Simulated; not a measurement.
**LiAg: stress in a strained cell**

Aim: deform LiAg (equal xx and yy strain of +2 %) and compute stress, forces and field gradients with LAPW, PAW and all-electron datasets made for the crystal.

Computed with an electronic-structure code (DFT LDA, scalar-relativistic, unless a step's input says otherwise).

## (1) The system as given

Symmetry: Pm-3m, No. 221, cubic system. Conventional cell: a = 3.168 Å, b = 3.168 Å, c = 3.168 Å, α = 90.00°, β = 90.00°, γ = 90.00°. Li (site symmetry m-3m) has 8 Ag at 2.74 Å as nearest neighbours. Around Ag (site symmetry m-3m) lie 8 Li at 2.74 Å.

As a file:

```
Li Ag
1.0
     3.16800    0.00000    0.00000
     0.00000    3.16800    0.00000
     0.00000    0.00000    3.16800
Li Ag
1 1
Direct
  0.00000 0.00000 0.00000
  0.50000 0.50000 0.50000
```

Atoms are numbered in the order of the input: Li1, Ag2.

## (2) After the deformation

Space group Pm-3m before, P4/mmm after.

## (3) All-electron LAPW

input.yaml

```yaml
crystal:
  lattice:
    - [3.23136, 0.0, 0.0]
    - [0.0, 3.23136, 0.0]
    - [0.0, 0.0, 3.168]
  atoms:
    - { symbol: Li, position: [0.0, 0.0, 0.0] }
    - { symbol: Ag, position: [0.5, 0.5, 0.5] }
kpoints:
  mp_grid: { grid: [13, 13, 13] }
  band_path:
    path:
      - [0.0, 0.0, 0.0]
      - [0.0, 0.5, 0.0]
      - [0.5, 0.5, 0.0]
      - [0.0, 0.0, 0.0]
      - [0.0, 0.0, 0.5]
      - [0.0, 0.5, 0.5]
      - [0.5, 0.5, 0.5]
      - [0.0, 0.0, 0.5]
      - [0.0, 0.5, 0.0]
    npoints: 5
scf:
  occupations: { method: fermi_dirac, width: 0.05 }
hamiltonian:
  xc: lda
  pseudopotentials: { kind: all_electron, lapw: { basis_error: 0.0005 } }
output:
  forces: true
  stress: true
  eigenvalues: true
```

Launch:

```console
$ dft run input.yaml --threads 1 --pin off --max-ram 3072MiB --backend cpu --events-out ev --progress --plain --runs-dir out
```

Standard output, cut to the lines that bear on the results:

```text
LAPW: plane waves up to 7.402 Å⁻¹, error target 5.0e-4 eV per atom; small_component_spin mean_spin; Li in spheres of 1.196 Å, 3 of its electrons in bands, Dirac shells []; Ag in spheres of 1.584 Å, 19 of its electrons in bands, Dirac shells []
[...]
Pseudopotentials: kind: all_electron
Pseudopotential: Li, LAPW, valence charge 3, Koelling and Harmon's equation, gaussian nucleus
Pseudopotential: Ag, LAPW, valence charge 19, Koelling and Harmon's equation, gaussian nucleus
Functional definition: SPW92
[...]
Crystal: 2 atoms, lattice volume = 33.079 Å³
Basis set: ecut = 208.73737315579953 eV, 251 PW (Γ), exchange–correlation at level 2
Bands: 15, of which v1, the nominal top of the filled ones, is band 11 counted from 1 (10 counted from 0)
Symmetry: 16 space group operations
Space group: P4/mmm (ITA 123), of the structure as read, at distance tolerance 3.2e-5 Å
k-points: 196 of 2197
[...]
SCF iter   1: F=—  HF=-144726.595796 eV  |F-HF|=—  |Δ(HF+E_count)|=         —  Δρ=1.83e-2  dr2=1.53e-1  ethr=6.92e-4  ⟨swp⟩=2.7  Hψ=20088  notcnv=0
[...]
SCF iter   8: F=-144726.019240 eV  HF=-144726.019240 eV  |F-HF|=9.90e-10  |Δ(HF+E_count)|=   5.28e-8  Δρ=5.31e-7  dr2=1.45e-10  ethr=1.29e-10  ⟨swp⟩=2.1  Hψ=8101  notcnv=0
[...]
NSCF: frozen V_eff on 41 k-points
SCF converged after 8 iterations
Free energy (F): -144726.019240 eV
[...]
E sigma→0 (E₀):  -144726.016746 eV
Entropy (-TS):   -0.004988 eV (-2.494 meV/atom)
Fermi energy:    10.045482 eV
[...]
--- Forces (eV/Å), atoms counted from 1 ---
  atom   1  Li    -0.00000000     0.00000000     0.00000000
  atom   2  Ag     0.00000000    -0.00000000     0.00000000
[...]
--- Stress (GPa, compression-positive) ---
       -6.346213       0.000000       0.000000
        0.000000      -6.346213       0.000000
        0.000000       0.000000      -6.217148
  P = ⅓ Tr σ = -6.3032 GPa (-63.032 kbar)
--- Band table (eV; the first three rows and the last of 196) ---
  k-point 0: bands = ["-81.7521", "-45.2859", "-45.2859", "-45.2788", "-34.7959", "4.0976", "4.8840", "4.9171", "6.1814", "6.2239", "6.2239", "16.4764", "16.4764", "17.0149", "21.2822"]
[...]
```

Wall time 23 s (1 thread of Arm Neoverse V2, shared host); peak memory 0.47 GiB.

This run gives: pressure -6.30 GPa; no gap.

## (4) PAW with frozen cores

input.yaml

```yaml
crystal:
  lattice:
    - [3.23136, 0.0, 0.0]
    - [0.0, 3.23136, 0.0]
    - [0.0, 0.0, 3.168]
  atoms:
    - { symbol: Li, position: [0.0, 0.0, 0.0] }
    - { symbol: Ag, position: [0.5, 0.5, 0.5] }
kpoints:
  mp_grid: { grid: [13, 13, 13] }
scf:
  occupations: { method: fermi_dirac, width: 0.05 }
hamiltonian:
  xc: lda
  pseudopotentials: { kind: paw }
output:
  forces: true
  stress: true
  eigenvalues: true
  efg: { contact_densities: true }
```

Launch:

```console
$ dft run input.yaml --threads 1 --pin off --max-ram 3072MiB --backend cpu --events-out ev --progress --plain --runs-dir out
```

Standard output, cut to the lines that bear on the results:

```text
Ag: output.efg is read without spin–orbit coupling, which moves field gradients at and beside such atoms by some per cent and up to a factor of two; PAW files take it under magnetization.noncollinear and magnetization.spin_orbit
[...]
Pseudopotentials: kind: paw
Pseudopotential: Li, paw, valence charge 3, recommended cutoff 420 eV (normal)
Pseudopotential: Ag, paw, valence charge 19, recommended cutoff 420 eV (normal)
[... 1 set-up line as earlier in the session ...]
[...]
Crystal: 2 atoms, lattice volume = 33.079 Å³
Basis set: ecut = 420 eV, 627 PW (Γ)
Bands: 15, of which v1, the nominal top of the filled ones, is band 11 counted from 1 (10 counted from 0)
[... 2 set-up lines as earlier in the session ...]
k-points: 196 of 2197
[...]
--- Forces (eV/Å), atoms counted from 1 ---
  atom   1  Li    -0.00000000    -0.00000000     0.00000000
  atom   2  Ag     0.00000000    -0.00000000     0.00000000
[...]
--- Stress (GPa, compression-positive) ---
       -6.348978       0.000000       0.000000
        0.000000      -6.348978       0.000000
        0.000000       0.000000      -6.218729
  P = ⅓ Tr σ = -6.3056 GPa (-63.056 kbar)
--- PAW observables at the nuclei: V_zz in 10²¹ V/m², potentials from the cell's mean, atoms counted from 1 ---
  atom   1  Li V_zz =    +0.007716   η = 0.0000   by run symmetry: allowed
            electrostatic potential = -170.050712 V   contact ρ = 91.515130 e/Å³
  atom   2  Ag V_zz =    -0.759627   η = 0.0000   by run symmetry: allowed
            electrostatic potential = -7474.405641 V   contact ρ = 944581.090332 e/Å³
--- Band table (eV; the first three rows and the last of 196) ---
  k-point 0: bands = ["-82.4557", "-45.9829", "-45.9829", "-45.9756", "-35.4437", "3.4209", "4.2098", "4.2428", "5.5055", "5.5481", "5.5481", "15.8012", "15.8012", "16.3398", "20.5994"]
[...]
```

Wall time 5.2 s (1 thread of Arm Neoverse V2, shared host); peak memory 0.38 GiB.

This run gives: pressure -6.31 GPa; no gap; Vzz Li1 0.01 (η = 0.00), Ag2 -0.76 (η = 0.00) (10²¹ V/m²).

## (5) All-electron PAW on datasets made for the crystal

input.yaml: that of step 4 with these lines changed.

```diff
@@ -14,3 +14,3 @@
   xc: lda
-  pseudopotentials: { kind: paw }
+  pseudopotentials: { kind: all_electron, datasets: crystal }
 output:
```

Launch:

```console
$ dft run input.yaml --threads 1 --pin off --max-ram 3072MiB --backend cpu --events-out ev --progress --plain --runs-dir out
```

Standard output, cut to the lines that bear on the results:

```text
[...]
Ag: output.efg is read without spin–orbit coupling, which moves field gradients at and beside such atoms by some per cent and up to a factor of two; PAW files take it under magnetization.noncollinear and magnetization.spin_orbit
[...]
[... 1 set-up line as earlier in the session ...]
Pseudopotential: Li, paw, valence charge 1, recommended cutoff 260 eV (normal), Koelling and Harmon's equation, gaussian nucleus
Pseudopotential: Ag, paw, valence charge 11, recommended cutoff 260 eV (normal), Koelling and Harmon's equation, gaussian nucleus
[... 1 set-up line as earlier in the session ...]
[...]
Crystal: 2 atoms, lattice volume = 33.079 Å³
Basis set: ecut = 260 eV, 325 PW (Γ)
Bands: 10, of which v1, the nominal top of the filled ones, is band 6 counted from 1 (5 counted from 0)
[... 2 set-up lines as earlier in the session ...]
[...]
--- Forces (eV/Å), atoms counted from 1 ---
  atom   1  Li    -0.00000000     0.00000000     0.00000000
  atom   2  Ag     0.00000000    -0.00000000     0.00000000
[...]
--- Stress (GPa, compression-positive) ---
       -6.344975       0.000000       0.000000
        0.000000      -6.344975       0.000000
        0.000000       0.000000      -6.215843
  P = ⅓ Tr σ = -6.3019 GPa (-63.019 kbar)
--- PAW observables at the nuclei: V_zz in 10²¹ V/m², potentials from the cell's mean, atoms counted from 1 ---
  atom   1  Li V_zz =    +0.006417   η = 0.0000   by run symmetry: allowed
            electrostatic potential = -169.703930 V   contact ρ = 91.521729 e/Å³
  atom   2  Ag V_zz =    -0.770240   η = 0.0000   by run symmetry: allowed
            electrostatic potential = -7470.321179 V   contact ρ = 944562.108318 e/Å³
--- Band table (eV; the first three rows and the last of 196) ---
  k-point 0: bands = ["4.0976", "4.8838", "4.9169", "6.1812", "6.2237", "6.2237", "16.4764", "16.4764"]
[...]
```

Wall time 9.6 s (1 thread of Arm Neoverse V2, shared host); peak memory 0.46 GiB.

This run gives: pressure -6.30 GPa; no gap; Vzz Li1 0.01 (η = 0.00), Ag2 -0.77 (η = 0.00) (10²¹ V/m²).

## (6) Side by side

Stress (GPa, compression positive):

```csv
method,xx,yy,zz,yz,xz,xy
LAPW,-6.35,-6.35,-6.22,0.00,0.00,0.00
PAW,-6.35,-6.35,-6.22,0.00,0.00,0.00
crystal datasets,-6.34,-6.34,-6.22,0.00,0.00,0.00
```

| method | pressure (GPa) | Vzz Li1 (10²¹ V/m²) | Vzz Ag2 (10²¹ V/m²) | SCF cycles, all passes |
| --- | --- | --- | --- | --- |
| LAPW | -6.30 | – | – | 8 |
| PAW | -6.31 | 0.01 | -0.76 | 6 |
| crystal datasets | -6.30 | 0.01 | -0.77 | 7 |

## (7) Summary of results

```
                                 quantity                                              value
                                 pressure  LAPW -6.30, PAW -6.31, crystal datasets -6.30 GPa
largest shear or deviatoric stress (LAPW)                                           0.09 GPa
```

What this shows: The largest part of the stress beyond the pressure is 0.09 GPa in size, in the zz component; the atoms are carried along and not relaxed. No run of the undeformed cell stands beside it, so the pressure holds what the given cell had before the change. PAW: stress within 0.01 GPa of LAPW. Crystal datasets: stress within 0.01 GPa of LAPW.
